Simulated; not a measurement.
# ZrGe: a trial structure relaxed, part 3 of 3

Aim: relax ZrGe from this start, structure listed in a database for this formula (Pnma, No. 62), and see where it ends.

DFT PBE, scalar-relativistic, plane waves, PAW.

**4. A further run, with the input changed**

input.yaml reads:

```yaml
crystal:
  lattice:
    - [7.106482271, 0.0, 0.0]
    - [0.0, 3.9432052718, 0.0]
    - [0.0, 0.0, 5.4229619852]
  atoms:
    - { symbol: Zr, position: [0.178036535, 0.25, 0.6327439834] }
    - { symbol: Zr, position: [0.821963465, 0.75, 0.3672560166] }
    - { symbol: Zr, position: [0.321963465, 0.75, 0.1327439834] }
    - { symbol: Zr, position: [0.678036535, 0.25, 0.8672560166] }
    - { symbol: Ge, position: [0.0471942228, 0.25, 0.1544609293] }
    - { symbol: Ge, position: [0.9528057772, 0.75, 0.8455390707] }
    - { symbol: Ge, position: [0.4528057772, 0.75, 0.6544609293] }
    - { symbol: Ge, position: [0.5471942228, 0.25, 0.3455390707] }
basis:
  ecutwfc: 420
kpoints:
  mp_grid: { grid: [6, 10, 8] }
hamiltonian:
  xc: pbe
scf:
  occupations: { method: gaussian, width: 0.1 }
  max_iter: 2
output:
  forces: true
  eigenvalues: true
  stress: true
```

Run with:

```bash
$ dft run input.yaml --threads 1 --pin off --max-ram 2560MiB --backend cpu --events-out ev --progress --plain --runs-dir out
```

Log:

```text
Warning: RAYON_NUM_THREADS=1 ignored (pool sized by the plan → 1); use --threads N
Engine: dft, aarch64-unknown-linux-gnu
Pseudopotentials: kind: paw
Pseudopotential: Zr, paw, valence charge 12, recommended cutoff 420 eV (normal), Zr.paw
Pseudopotential: Ge, paw, valence charge 14, recommended cutoff 420 eV (normal), Ge.paw
Functional definition: PBE
  parameter kappa = 0.804
  parameter beta = 0.06672455060314922
  exchange = pbe_x(kappa = kappa, mu = beta*pi^2/3)
  correlation = pbe_c(beta = beta)
Crystal: 8 atoms, lattice volume = 151.964 Å³
Basis set: ecut = 420 eV, 2989 PW (Γ), exchange–correlation on 96×54×80 points (8 copies of the dense FFT grid, shifted against one another)
Bands: 63, of which v1, the nominal top of the filled ones, is band 52 counted from 1 (51 counted from 0)
Symmetry: 8 space group operations
Space group: Pnma (ITA 62), of the structure as read, at distance tolerance 5.3e-5 Å
k-points: 120 of 480
Non-local potential: Zr, projectors of the file, l = 0: 3, l = 1: 2, l = 2: 2, l = 3: 2
Non-local potential: Ge, projectors of the file, l = 0: 2, l = 1: 2, l = 2: 3, l = 3: 1
PAW form: soft (Blöchl's): semilocal exchange-correlation on the pseudo side does not see the compensation charge
PAW one-centre angular grid: Zr, 590 points (default); XC on 64 Gauss nodes
PAW one-centre angular grid: Ge, 590 points (default); XC on 64 Gauss nodes
Initial density: superposition of atomic densities (neutral atoms: chi_scale 0, normalization atom), corrected by the library's trained network
Initial wavefunctions: pseudopotential atomic-orbital guess
Functional: x = pbe(κ = 0.804, μ = 0.2195149727645171), c = pbe(β = 0.06672455060314922)
SCF iter   1: F=—  HF=-33921.807476 eV  |F-HF|=—  |Δ(HF+E_count)|=         —  Δρ=3.02e-3  dr2=1.66e-2  ethr=1.77e-3  ⟨swp⟩=4.8  Hψ=68512  notcnv=0
preconditioner: auto → Kerker (q_TF=auto, 2.561 Å⁻¹)  [metal: Δε(μ)=0.006 eV  Ē_g=20.283 eV  σ=0.100 eV  W_gap=0.03  n_scr=42 (ndim 8)  ℏωp=29.5 eV  f_vac=0.000  D(μ)=1.93/eV (n_scr^D=8)]
SCF iter   2: F=—  HF=-33921.805613 eV  |F-HF|=—  |Δ(HF+E_count)|=   1.86e-3  Δρ=1.79e-3  dr2=5.93e-3  ethr=1.59e-5  ⟨swp⟩=3.3  Hψ=36081  notcnv=0
Error: did not converge after 2 iterations: dr2 = 5.93e-3 (threshold 1.00e-7), under the density mixer `msr1`, which `scf.mixing.algorithm: auto` chose by the deck's other keys (type `scf.mixing.algorithm: msr1` to keep it); raise `scf.max_iter`, which need not help a stalled SCF, or adjust the mixing (`scf.mixing`) or, under a smearing, its width (`scf.occupations.width`, in either direction: another width is another result); this SCF holds its density and magnetisation to the symmetry operations that it keeps, and cannot end on a state that breaks one of them: if the state sought breaks one, re-run with `crystal.symmetry.detect: false`, without `crystal.symmetry.time_reversal: true`, on a non-collinear deck whose state breaks time reversal, with `crystal.symmetry.time_reversal: false` beside it (there exact exchange or a DFT+U term alone can polarise the run; a magnetic state wants starting moments), where the deck allows it (that run may end on another state, and need not converge either); this run sums exchange and correlation on more points than the dense box has (`basis.xc_grid`), where a deck that converges on the dense box may not converge: try another level (where the key is left out runs that use forces, runs that use the stress, dielectric runs by a finite field, finite-displacement phonons, runs of phonons.displacement_patterns under a GGA or a meta-GGA, phonons by method: dfpt, dielectric runs by the response, runs on support functions, runs on PAW files under a meta-GGA or a hybrid on one, runs at kind: all_electron or under a hybrid on a GGA, runs under a text's formulas of a gradient, and runs on PAW files that evaluate rPW86 or Becke's exchange or LYP's correlation can take a finer level, which can go by the root key accuracy; a number is taken as typed), or, where it is served, `1`, the dense box, on which forces and the stress change with where the atoms sit on the grid; a lower level also moves a field's Born charges, by the response (dielectric, § Limitations, in the input reference) or by a finite field; under a meta-GGA, try another mixer (`scf.mixing.algorithm: anderson` or `broyden`); mind that the stability of the state on which such a run converges can go unchecked at the default of `scf.lower_state_search`; see `basis.xc_grid`, Limitations — the other mixer that `auto` picks from is left to try (`scf.mixing.algorithm: broyden`); it can need more iterations, either can converge an SCF that the other leaves open, and the two can end on different states; the input reference at `scf.mixing.algorithm` says more, and from which start to try it
```

Run time: 56 s. Hardware: 1 thread of Arm Neoverse V1, shared host; peak memory 0.91 GiB.

Residual by cycle in both runs. The quantity is the density residual dr2, in eV.

```csv
cycle,this run,step 3
1,0.0166,0.0121
2,0.00593,0.00476
3,-,1.6e-4
4,-,3.4e-5
5,-,2.0e-6
6,-,7.4e-8
7,-,3.2e-9
8,-,2.0e-10
9,-,6.1e-12
```

**5. Diagnosis**

The SCF did not converge in 2 cycles. The density residual dr2 fell from 0.0166 to 0.00593 eV (threshold 1.0e-7) and was still falling. Its numbers are not properties of the system.

In the input, scf.max_iter is 2. The limit on iterations ended the loop before it was done.

The cure: delete scf.max_iter (the default then holds).

**6. Results**

This closing draws on all 3 parts. Changes of volume or cell count from the first structure of part 1.

Formation energies count from the elements, computed with the same settings in runs not shown here.

```
                          quantity                                                                      value
                              cell  a = 7.106 Å, b = 3.943 Å, c = 5.423 Å, α = 90.00°, β = 90.00°, γ = 90.00°
                       space group                                                              Pnma (No. 62)
                            volume                                                              19.00 Å³/atom
                   gap on the mesh                                                               none (metal)
formation energy from the elements                                                             -0.817 eV/atom
```

In words: The space group stayed Pnma, and from the first guess the volume went from 18.80 to 19.00 Å³/atom. With -0.82 eV/atom it lies under the elements, which doesn't yet make it stable against other compounds of them.
